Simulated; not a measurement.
# BaTaI6: a trial structure relaxed, part 2 of 3

Where does this trial cell of BaTaI6 go when cell and atoms are let free?

DFT PBE, scalar-relativistic, plane waves, PAW.

## (3) Full relaxation

input.yaml, as its differences from that of step 2:

```diff
@@ -17,3 +17,3 @@
 kpoints:
-  mp_grid: { grid: [4, 4, 4] }
+  mp_grid: { grid: [6, 6, 6] }
 hamiltonian:
@@ -22,3 +22,2 @@
   occupations: { method: gaussian, width: 0.1 }
-  lower_state_search: "off"
 output:
@@ -27 +26,6 @@
   eigenvalues: true
+relax:
+  adjacent_minimum: "off"
+  f_tol: 0.01
+  max_steps: 80
+  cell: { stress_tol: 0.05 }
```

On the command line:

```sh
$ dft run input.yaml --threads 1 --pin off --max-ram 2048MiB --backend cpu --events-out ev --progress --plain --runs-dir out
```

The log of the run:

```text
Warning: RAYON_NUM_THREADS=1 ignored (pool sized by the plan → 1); use --threads N
Engine: dft, aarch64-unknown-linux-gnu
Pseudopotentials: kind: paw
Pseudopotential: Ba, paw, valence charge 10, recommended cutoff 420 eV (normal), Ba.paw
Pseudopotential: Ta, paw, valence charge 13, recommended cutoff 420 eV (normal), Ta.paw
Pseudopotential: I, paw, valence charge 17, recommended cutoff 420 eV (normal), I.paw
Functional definition: PBE
  parameter kappa = 0.804
  parameter beta = 0.06672455060314922
  exchange = pbe_x(kappa = kappa, mu = beta*pi^2/3)
  correlation = pbe_c(beta = beta)
Crystal: 8 atoms, lattice volume = 321.504 Å³
Basis set: ecut = 420 eV, 6231 PW (Γ), exchange–correlation on 108×108×108 points (8 copies of the dense FFT grid, shifted against one another)
Bands: 75, of which v1, the nominal top of the filled ones, is band 63 counted from 1 (62 counted from 0)
Symmetry: 48 space group operations
Space group: Fm-3m (ITA 225), of the structure as read, at distance tolerance 6.9e-5 Å
k-points: 16 of 216
Non-local potential: Ba, projectors of the file, l = 0: 3, l = 1: 2, l = 2: 2, l = 3: 2
Non-local potential: Ta, projectors of the file, l = 0: 3, l = 1: 2, l = 2: 2, l = 3: 1
Non-local potential: I, projectors of the file, l = 0: 2, l = 1: 2, l = 2: 2, l = 3: 2
PAW form: soft (Blöchl's): semilocal exchange-correlation on the pseudo side does not see the compensation charge
PAW one-centre angular grid: Ba, 194 points (default); XC on 64 Gauss nodes
PAW one-centre angular grid: Ta, 590 points (default); XC on 64 Gauss nodes
PAW one-centre angular grid: I, 590 points (default); XC on 64 Gauss nodes
Initial density: superposition of atomic densities (neutral atoms: chi_scale 0, normalization atom), corrected by the library's trained network
Initial wavefunctions: pseudopotential atomic-orbital guess
Functional: x = pbe(κ = 0.804, μ = 0.2195149727645171), c = pbe(β = 0.06672455060314922)
SCF iter   1: F=—  HF=-60957.321348 eV  |F-HF|=—  |Δ(HF+E_count)|=         —  Δρ=6.80e-3  dr2=6.39e-1  ethr=1.77e-3  ⟨swp⟩=7.9  Hψ=4908  notcnv=0  defer=13
preconditioner: auto → LDOS  [metal: Δε(μ)=0.008 eV  Ē_g=7.667 eV  σ=0.100 eV  W_gap=0.04  n_scr=64 (ndim 8)  ℏωp=15.4 eV  f_vac=0.011  D(μ)=20.75/eV (n_scr^D=180)  β→1.0]
SCF iter   2: F=—  HF=-60957.310244 eV  |F-HF|=—  |Δ(HF+E_count)|=   1.11e-2  Δρ=9.46e-4  dr2=4.86e-3  ethr=5.11e-4  ⟨swp⟩=1.6  Hψ=1402  notcnv=0  defer=21
preconditioner: auto → Kerker (q_TF=auto, 2.331 Å⁻¹)  [metal: Δε(μ)=0.008 eV  Ē_g=7.641 eV  σ=0.100 eV  W_gap=0.04  n_scr=64 (ndim 8)  ℏωp=15.4 eV  f_vac=0.009  D(μ)=23.66/eV (n_scr^D=258)  β→0.5]
SCF iter   3: F=—  HF=-60957.309593 eV  |F-HF|=—  |Δ(HF+E_count)|=   6.51e-4  Δρ=8.84e-4  dr2=9.65e-3  ethr=3.89e-6  ⟨swp⟩=2.1  Hψ=2144  notcnv=0  defer=21
SCF iter   4: F=—  HF=-60957.309307 eV  |F-HF|=—  |Δ(HF+E_count)|=   2.85e-4  Δρ=2.80e-4  dr2=8.80e-4  ethr=3.89e-6  ⟨swp⟩=1.0  Hψ=1151  notcnv=0  defer=21
SCF iter   5: F=—  HF=-60957.309207 eV  |F-HF|=—  |Δ(HF+E_count)|=   1.00e-4  Δρ=9.89e-5  dr2=1.12e-4  ethr=7.04e-7  ⟨swp⟩=2.0  Hψ=1639  notcnv=0  defer=21
SCF iter   6: F=—  HF=-60957.309188 eV  |F-HF|=—  |Δ(HF+E_count)|=   1.92e-5  Δρ=8.78e-5  dr2=9.78e-5  ethr=8.93e-8  ⟨swp⟩=2.0  Hψ=1680  notcnv=0  defer=21
SCF iter   7: F=—  HF=-60957.309131 eV  |F-HF|=—  |Δ(HF+E_count)|=   5.73e-5  Δρ=1.76e-5  dr2=4.04e-6  ethr=7.82e-8  ⟨swp⟩=1.0  Hψ=1151  notcnv=0  defer=21
SCF iter   8: F=—  HF=-60957.309130 eV  |F-HF|=—  |Δ(HF+E_count)|=   3.45e-7  Δρ=5.24e-6  dr2=1.24e-7  ethr=3.23e-9  ⟨swp⟩=2.0  Hψ=1609  notcnv=0  defer=21
SCF iter   9: F=-60957.309130 eV  HF=-60957.309130 eV  |F-HF|=1.32e-8  |Δ(HF+E_count)|=   6.51e-8  Δρ=1.84e-6  dr2=3.03e-8  ethr=8.00e-11  ⟨swp⟩=12.3  Hψ=6314  notcnv=0
SCF 1 converged in 9 iterations: F = -60957.309130 eV  dr2 = 3.03e-8
relax step   1: F+E_penalty+E_count = -60957.30913022 eV  Δ(F+E_penalty+E_count) = +0.000e0 eV  max|allowed force component| = 4.097e-28 eV/Å  Δτ_max = 0.0000 Å  P = -3.062 GPa  Ω = 321.504 Å³  (9 SCF iters, dr2 threshold 1.00e-7 eV, accepted)
Crystal: 8 atoms, lattice volume = 291.853 Å³
Basis set: ecut = 420 eV, 5769 PW (Γ), exchange–correlation on 108×108×108 points (8 copies of the dense FFT grid, shifted against one another)
Initial density: handed on by an earlier stage of this run
Initial wavefunctions: those handed on with the density
SCF iter   1: F=—  HF=-60958.012056 eV  |F-HF|=—  |Δ(HF+E_count)|=         —  Δρ=2.84e-2  dr2=9.99e0  ethr=3.10e-3  ⟨swp⟩=8.6  Hψ=4772  notcnv=0  defer=12
preconditioner: auto → Kerker (q_TF=auto, 2.369 Å⁻¹)  [metal: Δε(μ)=0.011 eV  Ē_g=7.843 eV  σ=0.100 eV  W_gap=0.06  n_scr=58 (ndim 8)  ℏωp=16.1 eV  f_vac=0.001  D(μ)=21.51/eV (n_scr^D=258)]
SCF iter   2: F=—  HF=-60957.784688 eV  |F-HF|=—  |Δ(HF+E_count)|=   2.27e-1  Δρ=1.08e-2  dr2=1.36e0  ethr=3.10e-3  ⟨swp⟩=1.0  Hψ=1392  notcnv=0  defer=15
SCF iter   3: F=—  HF=-60957.745549 eV  |F-HF|=—  |Δ(HF+E_count)|=   3.91e-2  Δρ=2.69e-3  dr2=5.05e-2  ethr=1.08e-3  ⟨swp⟩=1.4  Hψ=1166  notcnv=0  defer=28
SCF iter   4: F=—  HF=-60957.742495 eV  |F-HF|=—  |Δ(HF+E_count)|=   3.05e-3  Δρ=6.90e-4  dr2=5.45e-3  ethr=4.04e-5  ⟨swp⟩=2.7  Hψ=1872  notcnv=0  defer=28
SCF iter   5: F=—  HF=-60957.742065 eV  |F-HF|=—  |Δ(HF+E_count)|=   4.30e-4  Δρ=2.47e-4  dr2=9.74e-4  ethr=4.36e-6  ⟨swp⟩=1.9  Hψ=1478  notcnv=0  defer=28
SCF iter   6: F=—  HF=-60957.741799 eV  |F-HF|=—  |Δ(HF+E_count)|=   2.66e-4  Δρ=1.35e-4  dr2=1.59e-4  ethr=7.79e-7  ⟨swp⟩=2.0  Hψ=1642  notcnv=0  defer=28
SCF iter   7: F=—  HF=-60957.741755 eV  |F-HF|=—  |Δ(HF+E_count)|=   4.44e-5  Δρ=4.08e-5  dr2=9.15e-6  ethr=1.27e-7  ⟨swp⟩=1.5  Hψ=1376  notcnv=0  defer=40
SCF iter   8: F=—  HF=-60957.741754 eV  |F-HF|=—  |Δ(HF+E_count)|=   3.76e-7  Δρ=1.59e-5  dr2=1.42e-6  ethr=7.32e-9  ⟨swp⟩=2.1  Hψ=1930  notcnv=0  defer=40
SCF iter   9: F=-60957.741754 eV  HF=-60957.741754 eV  |F-HF|=3.53e-7  |Δ(HF+E_count)|=   1.19e-7  Δρ=8.10e-6  dr2=5.44e-7  ethr=6.40e-10  ⟨swp⟩=13.0  Hψ=6310  notcnv=0
SCF 2 converged in 9 iterations: F = -60957.741754 eV  dr2 = 5.44e-7
relax step   2: F+E_penalty+E_count = -60957.74175373 eV  Δ(F+E_penalty+E_count) = -4.326e-1 eV  max|allowed force component| = 2.271e-29 eV/Å  Δτ_max = 0.0000 Å  P = -1.396 GPa  Ω = 291.853 Å³  energy of the carried Pulay correction = +2.917e-3 eV  (9 SCF iters, dr2 threshold 8.00e-7 eV, accepted)
Crystal: 8 atoms, lattice volume = 270.935 Å³
Basis set: ecut = 420 eV, 5209 PW (Γ), exchange–correlation on 108×108×108 points (8 copies of the dense FFT grid, shifted against one another)
SCF iter   1: F=—  HF=-60957.983472 eV  |F-HF|=—  |Δ(HF+E_count)|=         —  Δρ=2.29e-2  dr2=5.95e0  ethr=3.10e-3  ⟨swp⟩=8.9  Hψ=4922  notcnv=0  defer=12
preconditioner: auto → Kerker (q_TF=auto, 2.398 Å⁻¹)  [metal: Δε(μ)=0.005 eV  Ē_g=8.126 eV  σ=0.100 eV  W_gap=0.03  n_scr=58 (ndim 8)  ℏωp=16.7 eV  f_vac=0.000  D(μ)=20.31/eV (n_scr^D=258)]
SCF iter   2: F=—  HF=-60957.836140 eV  |F-HF|=—  |Δ(HF+E_count)|=   1.47e-1  Δρ=9.26e-3  dr2=9.32e-1  ethr=3.10e-3  ⟨swp⟩=1.0  Hψ=1392  notcnv=0  defer=17
SCF iter   3: F=—  HF=-60957.806264 eV  |F-HF|=—  |Δ(HF+E_count)|=   2.99e-2  Δρ=2.16e-3  dr2=2.95e-2  ethr=7.46e-4  ⟨swp⟩=1.2  Hψ=1144  notcnv=0  defer=34
SCF iter   4: F=—  HF=-60957.804464 eV  |F-HF|=—  |Δ(HF+E_count)|=   1.80e-3  Δρ=5.45e-4  dr2=3.67e-3  ethr=2.36e-5  ⟨swp⟩=2.1  Hψ=1967  notcnv=0  defer=34
SCF iter   5: F=—  HF=-60957.804200 eV  |F-HF|=—  |Δ(HF+E_count)|=   2.63e-4  Δρ=1.85e-4  dr2=4.87e-4  ethr=2.94e-6  ⟨swp⟩=1.5  Hψ=1347  notcnv=0  defer=34
SCF iter   6: F=—  HF=-60957.804043 eV  |F-HF|=—  |Δ(HF+E_count)|=   1.57e-4  Δρ=9.19e-5  dr2=6.09e-5  ethr=3.90e-7  ⟨swp⟩=2.1  Hψ=1649  notcnv=0  defer=34
SCF iter   7: F=—  HF=-60957.804047 eV  |F-HF|=—  |Δ(HF+E_count)|=   3.76e-6  Δρ=2.90e-5  dr2=5.54e-6  ethr=4.87e-8  ⟨swp⟩=1.5  Hψ=1211  notcnv=0  defer=34
SCF iter   8: F=-60957.804047 eV  HF=-60957.804047 eV  |F-HF|=8.77e-8  |Δ(HF+E_count)|=   1.54e-7  Δρ=6.44e-6  dr2=2.41e-7  ethr=6.40e-10  ⟨swp⟩=13.9  Hψ=7011  notcnv=0
SCF 3 converged in 8 iterations: F = -60957.804047 eV  dr2 = 2.41e-7
relax step   3: F+E_penalty+E_count = -60957.80404669 eV  Δ(F+E_penalty+E_count) = -6.229e-2 eV  max|allowed force component| = 2.814e-29 eV/Å  Δτ_max = 0.0000 Å  P = +0.625 GPa  Ω = 270.935 Å³  energy of the carried Pulay correction = +5.151e-3 eV  (8 SCF iters, dr2 threshold 8.00e-7 eV, accepted)
Crystal: 8 atoms, lattice volume = 276.730 Å³
Basis set: ecut = 420 eV, 5329 PW (Γ), exchange–correlation on 108×108×108 points (8 copies of the dense FFT grid, shifted against one another)
iter 1 solved again at ethr=4.00e-4 eV; its pass at ethr=3.10e-3 eV (dr2=5.00e-1 eV) is discarded
SCF iter   1: F=—  HF=-60957.830412 eV  |F-HF|=—  |Δ(HF+E_count)|=         —  Δρ=6.52e-3  dr2=4.98e-1  ethr=4.00e-4  ⟨swp⟩=1.9  Hψ=5334  notcnv=0
preconditioner: auto → Kerker (q_TF=auto, 2.390 Å⁻¹)  [metal: Δε(μ)=0.010 eV  Ē_g=8.179 eV  σ=0.100 eV  W_gap=0.05  n_scr=58 (ndim 8)  ℏωp=16.6 eV  f_vac=0.001  D(μ)=18.11/eV (n_scr^D=180)]
SCF iter   2: F=—  HF=-60957.816933 eV  |F-HF|=—  |Δ(HF+E_count)|=   1.35e-2  Δρ=2.68e-3  dr2=8.06e-2  ethr=3.99e-4  ⟨swp⟩=1.0  Hψ=1200  notcnv=0
SCF iter   3: F=—  HF=-60957.814226 eV  |F-HF|=—  |Δ(HF+E_count)|=   2.71e-3  Δρ=5.40e-4  dr2=1.66e-3  ethr=6.45e-5  ⟨swp⟩=1.0  Hψ=1200  notcnv=0
SCF iter   4: F=—  HF=-60957.814123 eV  |F-HF|=—  |Δ(HF+E_count)|=   1.03e-4  Δρ=2.12e-4  dr2=3.94e-4  ethr=1.32e-6  ⟨swp⟩=2.1  Hψ=2205  notcnv=0
SCF iter   5: F=—  HF=-60957.814000 eV  |F-HF|=—  |Δ(HF+E_count)|=   1.23e-4  Δρ=1.63e-4  dr2=3.24e-4  ethr=3.15e-7  ⟨swp⟩=2.0  Hψ=1592  notcnv=0
SCF iter   6: F=—  HF=-60957.813992 eV  |F-HF|=—  |Δ(HF+E_count)|=   7.54e-6  Δρ=6.96e-5  dr2=5.65e-5  ethr=2.59e-7  ⟨swp⟩=1.0  Hψ=1200  notcnv=0
SCF iter   7: F=—  HF=-60957.813991 eV  |F-HF|=—  |Δ(HF+E_count)|=   1.76e-6  Δρ=1.09e-5  dr2=9.61e-7  ethr=4.52e-8  ⟨swp⟩=1.0  Hψ=1200  notcnv=0
SCF iter   8: F=-60957.813991 eV  HF=-60957.813991 eV  |F-HF|=1.64e-7  |Δ(HF+E_count)|=   5.13e-7  Δρ=5.73e-6  dr2=2.10e-7  ethr=6.40e-10  ⟨swp⟩=8.9  Hψ=5810  notcnv=0
SCF 4 converged in 8 iterations: F = -60957.813991 eV  dr2 = 2.10e-7
relax step   4: F+E_penalty+E_count = -60957.81399106 eV  Δ(F+E_penalty+E_count) = -9.944e-3 eV  max|allowed force component| = 2.089e-29 eV/Å  Δτ_max = 0.0000 Å  P = -0.027 GPa  Ω = 276.730 Å³  energy of the carried Pulay correction = +4.517e-3 eV  (8 SCF iters, dr2 threshold 8.00e-7 eV, accepted)
Basis set: ecut = 420 eV, 5329 PW (Γ), exchange–correlation on 100×100×100 points (8 copies of the dense FFT grid, shifted against one another)
Initial wavefunctions: pseudopotential atomic-orbital guess (no wavefunctions were taken with the density)
iter 1 solved again at ethr=7.00e-7 eV; its pass at ethr=3.10e-3 eV (dr2=8.75e-4 eV) is discarded
SCF iter   1: F=—  HF=-60957.809908 eV  |F-HF|=—  |Δ(HF+E_count)|=         —  Δρ=1.01e-4  dr2=4.12e-6  ethr=7.00e-7  ⟨swp⟩=3.2  Hψ=8576  notcnv=0
preconditioner: auto → Kerker (q_TF=auto, 2.390 Å⁻¹)  [metal: Δε(μ)=0.006 eV  Ē_g=8.149 eV  σ=0.100 eV  W_gap=0.04  n_scr=58 (ndim 8)  ℏωp=16.6 eV  f_vac=0.002  D(μ)=20.04/eV (n_scr^D=228)]
SCF iter   2: F=—  HF=-60957.809817 eV  |F-HF|=—  |Δ(HF+E_count)|=   9.11e-5  Δρ=5.21e-5  dr2=1.18e-6  ethr=3.30e-9  ⟨swp⟩=2.1  Hψ=2197  notcnv=0
SCF iter   3: F=—  HF=-60957.809819 eV  |F-HF|=—  |Δ(HF+E_count)|=   2.08e-6  Δρ=8.75e-6  dr2=1.33e-7  ethr=9.47e-10  ⟨swp⟩=2.2  Hψ=2055  notcnv=0
SCF iter   4: F=—  HF=-60957.809820 eV  |F-HF|=—  |Δ(HF+E_count)|=   5.04e-8  Δρ=1.56e-6  dr2=2.04e-8  ethr=1.06e-10  ⟨swp⟩=2.0  Hψ=1942  notcnv=0
SCF iter   5: F=—  HF=-60957.809820 eV  |F-HF|=—  |Δ(HF+E_count)|=   1.45e-9  Δρ=3.91e-7  dr2=2.34e-9  ethr=1.63e-11  ⟨swp⟩=1.5  Hψ=1396  notcnv=0
SCF iter   6: F=—  HF=-60957.809820 eV  |F-HF|=—  |Δ(HF+E_count)|=  4.22e-10  Δρ=2.33e-7  dr2=4.90e-10  ethr=1.87e-12  ⟨swp⟩=2.0  Hψ=1595  notcnv=0
SCF iter   7: F=-60957.809820 eV  HF=-60957.809820 eV  |F-HF|=5.82e-11  |Δ(HF+E_count)|=  7.28e-12  Δρ=8.37e-8  dr2=6.92e-11  ethr=1.00e-12  ⟨swp⟩=6.1  Hψ=5429  notcnv=0
SCF 5 converged in 7 iterations: F = -60957.809820 eV  dr2 = 6.92e-11
relax step   5: F+E_penalty+E_count = -60957.80981950 eV  Δ(F+E_penalty+E_count) = +4.172e-3 eV  max|allowed force component| = 2.285e-29 eV/Å  Δτ_max = 0.0000 Å  P = -0.032 GPa  Ω = 276.730 Å³  stress off target by 3.23e-2 GPa  SCF on the basis re-selected at this cell (its energy is not comparable with the rows above)  (7 SCF iters)
basis re-selected at this cell: Δ(F+E_penalty+E_count) = +4.172e-3 eV, ΔP = -0.005 GPa vs the last step (what re-selecting the basis moved, of the pressure what is left beyond the Pulay correction that the steps carried, after the strain that the cell walked since its last selection, with what the two solves' SCF thresholds leave and, on support functions, any second-order correction that the steps lacked; it is no measure of the basis error at this ecutwfc). The dense FFT grid was sized anew with the basis: this SCF ran on 50×50×50 points, the steps before it on 54×54×54, so part of this shift can come from that change (see relax.cell in the input reference). This SCF's stress stands 3.23e-2 GPa from its target on what of the cell is left free (relax.cell.stress_tol is 5.00e-2 GPa) and its largest allowed force component is 2.29e-29 eV/Å (relax.f_tol is 1.00e-2 eV/Å): within both
SCF converged after 7 iterations
Free energy (F): -60957.809820 eV
Harris-Foulkes:  -60957.809820 eV  (|F-HF|=5.82e-11)
Internal energy: -60957.709592 eV  (E = F + TS)
E sigma→0 (E₀):  -60957.759706 eV
Entropy (-TS):   -0.100227 eV (-12.528 meV/atom)
Fermi energy:    8.507453 eV
--- Per-component energies (eV) ---
  E_band       = -2335.348339
  E_kinetic    = 1660.176844
  E_local      = -11938.433671  (includes V_loc(G=0)·N_el)
  E_nonlocal   = -479.729821
  E_hartree    = 6080.997816
  E_xc         = -1150.290117
  E_vxc        = -1105.092008  (∫ρ·V_xc dr)
  E_paw        = -42511.759447  (= ΣΔE_a)
  E_vpaw       = -2634.265855  (= ΣTr[D̂ρ^β])
  E_aug_tail   = 0.000253  (compensation charges beyond the density's cutoff)
  E_ewald      = -12618.671449
  E_smearing   = -0.100227  (= −TS)
  E_closure    = -0.000000  (closes the sum)
  Σ components = -60957.809820   (vs F -60957.809820, Δ=0.00e0)
--- Forces (eV/Å), atoms counted from 1 ---
  atom   1  Ba     0.00000000    -0.00000000    -0.00000000
  atom   2  Ta     0.00000000    -0.00000000    -0.00000000
  atom   3  I      0.00000000    -0.00000000    -0.00000000
  atom   4  I      0.00000000    -0.00000000    -0.00000000
  atom   5  I      0.00000000     0.00000000     0.00000000
  atom   6  I      0.00000000    -0.00000000    -0.00000000
  atom   7  I      0.00000000    -0.00000000     0.00000000
  atom   8  I      0.00000000    -0.00000000    -0.00000000
  max |Σ_I F_I| component: 1.85e-28 eV/Å
--- Stress (GPa, compression-positive) ---
       -0.032263      -0.000000      -0.000000
       -0.000000      -0.032263       0.000000
       -0.000000      -0.000000      -0.032263
  P = ⅓ Tr σ = -0.0323 GPa (-0.323 kbar)
--- Band table (eV; the first three rows and the last of 16) ---
  k-point 0: bands = ["-61.3568", "-36.2508", "-36.2493", "-36.2493", "-36.2493", "-36.2486", "-36.2486", "-36.2188", "-36.2188", "-36.2180", "-36.2180", "-36.2180", "-36.2151", "-36.2151", "-36.2151", "-36.2149", "-36.2102", "-36.2102", "-36.2102", "-36.1100", "-36.1093", "-36.1093", "-36.1093", "-36.1076", "-36.1076", "-36.1076", "-36.1069", "-36.1069", "-36.1045", "-36.1045", "-36.1045", "-27.7028", "-27.7028", "-27.7028", "-19.1527", "-4.7973", "-4.3940", "-4.3940", "-4.3940", "-3.6982", "-3.6982", "-3.6982", "-3.1491", "-3.1491", "3.7400", "4.2718", "4.2718", "4.2718", "4.7967", "4.7967", "4.7967", "6.8602", "6.8602", "6.8602", "7.0709", "8.3182", "8.3182", "8.3822", "8.3822", "8.3822", "8.4087", "8.4087", "8.4087", "8.5046", "8.5046", "8.5046", "8.7305", "8.7305", "11.3592", "11.5576", "11.5576", "11.7665", "11.7665", "11.7665", "14.0581"]
  k-point 1: bands = ["-61.3568", "-36.2507", "-36.2494", "-36.2493", "-36.2493", "-36.2486", "-36.2486", "-36.2187", "-36.2187", "-36.2180", "-36.2180", "-36.2178", "-36.2151", "-36.2151", "-36.2149", "-36.2149", "-36.2104", "-36.2104", "-36.2102", "-36.1099", "-36.1093", "-36.1091", "-36.1091", "-36.1077", "-36.1075", "-36.1075", "-36.1070", "-36.1070", "-36.1047", "-36.1047", "-36.1045", "-27.7028", "-27.7028", "-27.7028", "-19.1526", "-4.8179", "-4.4157", "-4.4157", "-4.3639", "-3.7093", "-3.6493", "-3.6493", "-3.1782", "-3.1782", "3.8811", "4.1813", "4.3832", "4.3832", "4.6893", "4.9240", "4.9240", "6.5183", "6.5183", "6.9403", "7.2430", "7.8579", "7.8579", "8.1730", "8.2482", "8.3556", "8.3556", "8.4853", "8.4853", "8.5196", "8.6015", "8.6015", "8.8708", "8.8708", "11.6030", "11.6633", "11.6633", "12.0271", "12.1659", "12.1659", "14.3445"]
  k-point 2: bands = ["-61.3568", "-36.2504", "-36.2497", "-36.2491", "-36.2491", "-36.2488", "-36.2488", "-36.2185", "-36.2185", "-36.2181", "-36.2181", "-36.2172", "-36.2156", "-36.2151", "-36.2143", "-36.2143", "-36.2111", "-36.2111", "-36.2103", "-36.1096", "-36.1092", "-36.1085", "-36.1085", "-36.1081", "-36.1074", "-36.1074", "-36.1072", "-36.1072", "-36.1053", "-36.1053", "-36.1045", "-27.7028", "-27.7028", "-27.7028", "-19.1526", "-4.8507", "-4.4538", "-4.4538", "-4.3148", "-3.7276", "-3.5368", "-3.5368", "-3.2561", "-3.2561", "3.8488", "4.2477", "4.6691", "4.6691", "4.7924", "5.2718", "5.2718", "5.9755", "5.9755", "6.6900", "7.0364", "7.0364", "7.1702", "7.9153", "8.1123", "8.3452", "8.3452", "8.4322", "8.4322", "8.4812", "8.4812", "9.1394", "9.3710", "9.3710", "11.7732", "11.7732", "11.7959", "12.7496", "13.1153", "13.1153", "13.1441"]
  k-point 15: bands = ["-61.3568", "-36.2500", "-36.2497", "-36.2493", "-36.2493", "-36.2490", "-36.2487", "-36.2187", "-36.2183", "-36.2179", "-36.2175", "-36.2170", "-36.2164", "-36.2151", "-36.2129", "-36.2127", "-36.2126", "-36.2125", "-36.2107", "-36.1090", "-36.1089", "-36.1085", "-36.1081", "-36.1079", "-36.1075", "-36.1071", "-36.1068", "-36.1067", "-36.1066", "-36.1066", "-36.1045", "-27.7028", "-27.7028", "-27.7028", "-19.1526", "-4.8019", "-4.6618", "-4.5772", "-3.7735", "-3.7465", "-3.7342", "-3.5195", "-3.3888", "-3.1973", "3.8377", "4.7362", "4.9602", "5.0440", "5.0591", "5.4237", "5.6633", "5.8323", "5.9061", "5.9493", "6.2946", "6.5046", "6.9046", "6.9479", "7.5636", "7.7230", "8.0320", "8.4408", "8.6431", "8.6897", "9.2110", "9.3393", "9.6124", "9.9345", "12.0242", "12.3955", "12.4604", "13.0767", "13.1311", "13.1497", "13.7009"]
--- Relaxed structure (4 steps of the walk, 4 accepted, 1 SCFs on fresh bases) ---
  F+E_penalty+E_count = -60957.80981950 eV   max|allowed force component| = 2.285e-29 eV/Å   (the final SCF, on the basis selected at the relaxed cell)
  cell:  # Å, volume = 276.7295 Å³
    - [-1.2085587417461831e-33, 5.172198413490178, 5.172198413490178]
    - [5.172198413490178, -7.770440473228169e-34, 5.172198413490178]
    - [5.172198413490178, 5.172198413490178, -4.824680393648012e-34]
  atoms:
    - { symbol: Ba, position: [0.5, 0.5, 0.5] }
    - { symbol: Ta, position: [5.83885075516827e-35, -5.328758422010109e-34, 1.054313809272049e-34] }
    - { symbol: I, position: [0.5, 0.0, 0.0] }
    - { symbol: I, position: [0.0, 0.5, 0.5] }
    - { symbol: I, position: [0.0, 0.5, 0.0] }
    - { symbol: I, position: [0.5, 0.0, 0.5] }
    - { symbol: I, position: [-8.134731460364871e-37, -8.134731460364871e-37, 0.5] }
    - { symbol: I, position: [0.5, 0.5, 0.0] }
```

It took 2.3 min on 1 thread of Arm Neoverse V2, shared host; peak memory 0.81 GiB.

Relaxation path:

| step | E - E(step 1) (eV/cell) | largest force component (eV/Å) | pressure (GPa) | volume (Å³) |
| --- | --- | --- | --- | --- |
| 1 | 0.0000 | 0.0000 | -3.06 | 321.50 |
| 2 | -0.4326 | 0.0000 | -1.40 | 291.85 |
| 3 | -0.4949 | 0.0000 | 0.62 | 270.94 |
| 4 | -0.5049 | 0.0000 | -0.03 | 276.73 |
| 5 | -0.5007 | 0.0000 | -0.03 | 276.73 |

Step 1 is the start. Step 5 repeats the geometry before it on a plane-wave basis chosen anew for that cell, so its energy need not be comparable with the rows above.

Lengths and angles in the start's conventional setting:

|  | before | after | change |
| --- | --- | --- | --- |
| a (Å) | 10.875 | 10.344 | -4.9 % |
| b (Å) | 10.875 | 10.344 | -4.9 % |
| c (Å) | 10.875 | 10.344 | -4.9 % |
| volume (Å³/atom) | 40.19 | 34.59 | -13.9 % |
| shortest distance (Å) | 3.845 | 3.657 | -4.9 % |
| space group (0.01 Å) | Fm-3m | Fm-3m | same |

The run keeps the 48 symmetry operations of the start, so it could not have lowered the symmetry.

(Part 2 of 3 ends here.)
